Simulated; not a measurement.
# GaP₂H+ (doublet): correlated methods under varied settings, part 2 of 2

Gaussian basis; the settings change from run to run. Earlier steps stand in the parts before.

## 7. BCCD(T) on UHF/cc-pVDZ

The input, in.yaml:

```yaml
crystal:
  periodic: [false, false, false]
  atoms:
    - {symbol: P, position_ang: [-0.000018, -0.308452, 2.734017]}
    - {symbol: Ga, position_ang: [0.000037, -0.331123, 0.518198]}
    - {symbol: P, position_ang: [-0.000017, -0.395718, -1.660508]}
    - {symbol: H, position_ang: [-0.000002, 1.035293, -1.591708]}
basis:
  gaussian: {orbitals: cc-pVDZ, fitting: {mean_field: def2-universal-jkfit}}
total_charge: 1
magnetization: {spin_polarized: true, initial_magnetization: 1}
correlation: {method: bccd_t, electrons: outside_noble_gas}
output: {forces: true}
```

The run is started by

```
$ dft run in.yaml --threads 1 --pin off --events-out ev --progress --plain --max-ram 2393MiB
```

Log:

```text
Functional definition: HF
  name "HF"
  cite "Fock, Z. Phys. 61, 126 (1930) doi:10.1007/BF01340294"
  parent pbe
  exchange = exact_x
  correlation = 0
540 factors; integrals over basis functions are off by at most 3.9e-1 eV
mean field evaluation 1: about -70879.5531 eV, gradient 1.8e1 eV
mean field evaluation 2: about -70875.9534 eV, gradient 2.8e1 eV
mean field evaluation 4: about -70883.3258 eV, gradient 2.4e0 eV
mean field evaluation 8: about -70883.2510 eV, gradient 3.4e-1 eV
mean field evaluation 16: about -70879.5052 eV, gradient 1.3e1 eV
mean field evaluation 32: about -70882.5064 eV, gradient 7.5e-1 eV
mean field evaluation 64: about -70883.2550 eV, gradient 4.3e-5 eV
mean field evaluation 96: about -70885.2903 eV, gradient 3.8e-2 eV
mean field evaluation 128: about -70885.2904 eV, gradient 1.2e-2 eV
mean field evaluation 160: about -70885.3300 eV, gradient 3.1e-1 eV
mean field evaluation 192: about -70885.1762 eV, gradient 1.6e0 eV
mean field evaluation 224: about -70883.9737 eV, gradient 1.3e-1 eV
mean field evaluation 256: about -70883.9744 eV, gradient 1.6e-2 eV
mean field evaluation 288: about -70883.6995 eV, gradient 5.1e-2 eV
mean field evaluation 320: about -70881.9445 eV, gradient 9.2e-2 eV
mean field evaluation 352: about -70883.4794 eV, gradient 9.0e-3 eV
mean field evaluation 384: about -70885.2904 eV, gradient 5.2e-3 eV
mean field evaluation 416: about -70885.3324 eV, gradient 5.5e-2 eV
mean field evaluation 448: about -70883.0599 eV, gradient 2.7e-3 eV
mean field evaluation 480: about -70883.2228 eV, gradient 4.4e-2 eV
mean field evaluation 512: about -70883.0697 eV, gradient 6.5e-1 eV
mean field evaluation 544: about -70883.3525 eV, gradient 1.3e-2 eV
mean field evaluation 576: about -70882.1590 eV, gradient 4.6e-1 eV
mean field evaluation 608: about -70883.1720 eV, gradient 1.2e0 eV
mean field evaluation 640: about -70880.9110 eV, gradient 5.3e0 eV
mean field evaluation 672: about -70879.9064 eV, gradient 1.1e-1 eV
mean field evaluation 704: about -70880.0214 eV, gradient 2.0e-1 eV
mean field evaluation 736: about -70880.8764 eV, gradient 5.0e-1 eV
mean field evaluation 768: about -70885.2901 eV, gradient 5.3e-2 eV
mean field evaluation 800: about -70882.3665 eV, gradient 3.6e-2 eV
mean field evaluation 832: about -70883.9744 eV, gradient 1.0e-3 eV
mean field evaluation 864: about -70883.6169 eV, gradient 2.8e0 eV
mean field evaluation 896: about -70882.6996 eV, gradient 3.0e0 eV
mean field evaluation 928: about -70883.2232 eV, gradient 7.4e-4 eV
mean field -70885.79166449 eV, -2605.0047955549 hartree, gradient 2.4e-6 eV, S^2 1.764221; 24 other end points of the search recorded, 0 dependent functions left out
determinant -70885.79166449 eV, -2605.0047955549 hartree, with singles and doubles -70892.59652445 eV, -2605.2548695459 hartree
determinant -70885.33251999 eV, -2604.9879223055 hartree, with singles and doubles -70892.17613620 eV, -2605.2394205625 hartree
determinant -70885.29036377 eV, -2604.9863730931 hartree, with singles and doubles -70892.09079504 eV, -2605.2362843326 hartree
determinant -70883.97441853 eV, -2604.9380129973 hartree, with singles and doubles -70891.30567795 eV, -2605.2074318119 hartree
determinant -70883.96522067 eV, -2604.9376749823 hartree, with singles and doubles -70891.29572728 eV, -2605.2070661313 hartree
determinant -70883.69959673 eV, -2604.9279134824 hartree, with singles and doubles -70890.64663571 eV, -2605.1832124563 hartree
determinant -70883.51490051 eV, -2604.9211260218 hartree, with singles and doubles -70890.52761084 eV, -2605.1788383728 hartree
determinant -70883.47935635 eV, -2604.9198197980 hartree, with singles and doubles -70890.50365119 eV, -2605.1779578720 hartree
determinant -70883.35255260 eV, -2604.9151598460 hartree, with singles and doubles -70890.43454038 eV, -2605.1754180966 hartree
determinant -70883.27830692 eV, -2604.9124313678 hartree, with singles and doubles -70890.32885471 eV, -2605.1715342199 hartree
determinant -70883.22321349 eV, -2604.9104067214 hartree, with singles and doubles -70890.39044327 eV, -2605.1737975576 hartree
determinant -70883.20939255 eV, -2604.9098988111 hartree, with singles and doubles -70890.32643938 eV, -2605.1714454581 hartree
determinant -70883.10618567 eV, -2604.9061060285 hartree, with singles and doubles -70890.24373006 eV, -2605.1684059466 hartree
determinant -70883.05985701 eV, -2604.9044034814 hartree, with singles and doubles -70890.07212993 eV, -2605.1620997584 hartree
determinant -70882.86921802 eV, -2604.8973976280 hartree, with singles and doubles -70890.41841657 eV, -2605.1748255575 hartree
determinant -70882.36650944 eV, -2604.8789234282 hartree, with singles and doubles -70890.79709250 eV, -2605.1887416412 hartree
determinant -70885.79166449 eV, -2605.0047955549 hartree, with singles and doubles -70892.59815724 eV, -2605.2549295497 hartree
determinant -70885.33251999 eV, -2604.9879223055 hartree, with singles and doubles -70892.20555505 eV, -2605.2405016853 hartree
determinant -70885.29036377 eV, -2604.9863730931 hartree, with singles and doubles -70892.12108561 eV, -2605.2373974906 hartree
24 core orbitals not correlated: weight in the atoms' cores, before any rotation towards them, 0.994 or more for the frozen orbitals, at most 0.003 for the correlated occupied ones
reference -70885.79166449 eV, -2605.0047955549 hartree; 7, 6 occupied and 37, 38 virtual orbitals, 540 factors
second order -5.57816855 eV of doubles, -0.00000000 eV of singles
cycle   1  -6.79451386 eV  change    1.2e-2 eV  update   8.5e-3
cycle   2  -6.79353272 eV  change    9.8e-4 eV  update   1.8e-3
cycle   3  -6.79271730 eV  change    8.2e-4 eV  update   1.0e-3
cycle   4  -6.79270185 eV  change    1.5e-5 eV  update   4.7e-4
cycle   5  -6.79289629 eV  change   -1.9e-4 eV  update   2.6e-4
cycle   6  -6.79291848 eV  change   -2.2e-5 eV  update   1.1e-4
cycle   7  -6.79289151 eV  change    2.7e-5 eV  update   7.1e-5
cycle   8  -6.79289281 eV  change   -1.3e-6 eV  update   4.7e-5
cycle   9  -6.79288686 eV  change    5.9e-6 eV  update   3.2e-5
cycle  10  -6.79289285 eV  change   -6.0e-6 eV  update   1.7e-5
cycle  11  -6.79289757 eV  change   -4.7e-6 eV  update   8.5e-6
cycle  12  -6.79289779 eV  change   -2.2e-7 eV  update   4.5e-6
cycle  13  -6.79289823 eV  change   -4.4e-7 eV  update   2.8e-6
cycle  14  -6.79289825 eV  change   -1.4e-8 eV  update   1.8e-6
cycle  15  -6.79289853 eV  change   -2.8e-7 eV  update   1.1e-6
cycle  16  -6.79289858 eV  change   -5.6e-8 eV  update   5.4e-7
perturbative correction -0.25731872 eV, -0.0094562885 hartree
the calculation of the forces begins
Total energy: -70892.84188180 eV, -2605.2638862620 hartree
Atom 0 at    -0.000018    -0.308452     2.734017 Å, force    -0.000016     0.009593     1.557006 eV/Å
Atom 1 at     0.000037    -0.331123     0.518198 Å, force     0.000044     0.012210     0.507008 eV/Å
Atom 2 at    -0.000017    -0.395718    -1.660508 Å, force    -0.000030    -0.287819    -2.007016 eV/Å
Atom 3 at    -0.000002     1.035293    -1.591708 Å, force     0.000002     0.266016    -0.056997 eV/Å
Dipole moment:     0.000015     0.102328     0.002388 e Å
```

It took 66 s on 1 thread of Arm Neoverse V1, shared host.

From the report: ⟨S²⟩ of the determinant 1.764 (pure doublet: 0.75); correlation -7.0502 eV; largest double amplitude 0.06. The determinant is far from a pure spin state, so its energy mixes those of several spin states (harmless only where they are near-degenerate, as at dissociation).

## 8. The runs in one table

```tsv
level	correlated	functions	energy (eV)	time
MP2 on UHF/6-31G	outside noble gas	57	-70877.3751	10 s
HF/cc-pVDZ		68	-70885.7948	1.4 s
CASSCF(5,5)/6-31G		57	-70875.2790	19 s
MP2 on UHF/cc-pVDZ	outside noble gas	68	-70891.3698	16 s
BCCD(T) on ROHF/STO-3G	valence	37	-70078.7118	13 s
BCCD(T) on UHF/cc-pVDZ	outside noble gas	68	-70892.8419	66 s
```

## 9. Summary of results

The summary covers parts 1 to 2.

| quantity | value |
| --- | --- |
| runs | 6 |
| quickest | HF/cc-pVDZ, 1.4 s |
| slowest | BCCD(T) on UHF/cc-pVDZ, 66 s |

What this shows: Total energies in different bases, with other cores or another treatment of relativity can't be set against each other. BCCD(T) on UHF/cc-pVDZ took 45 times as long as HF/cc-pVDZ; the jobs differ in more than the method.
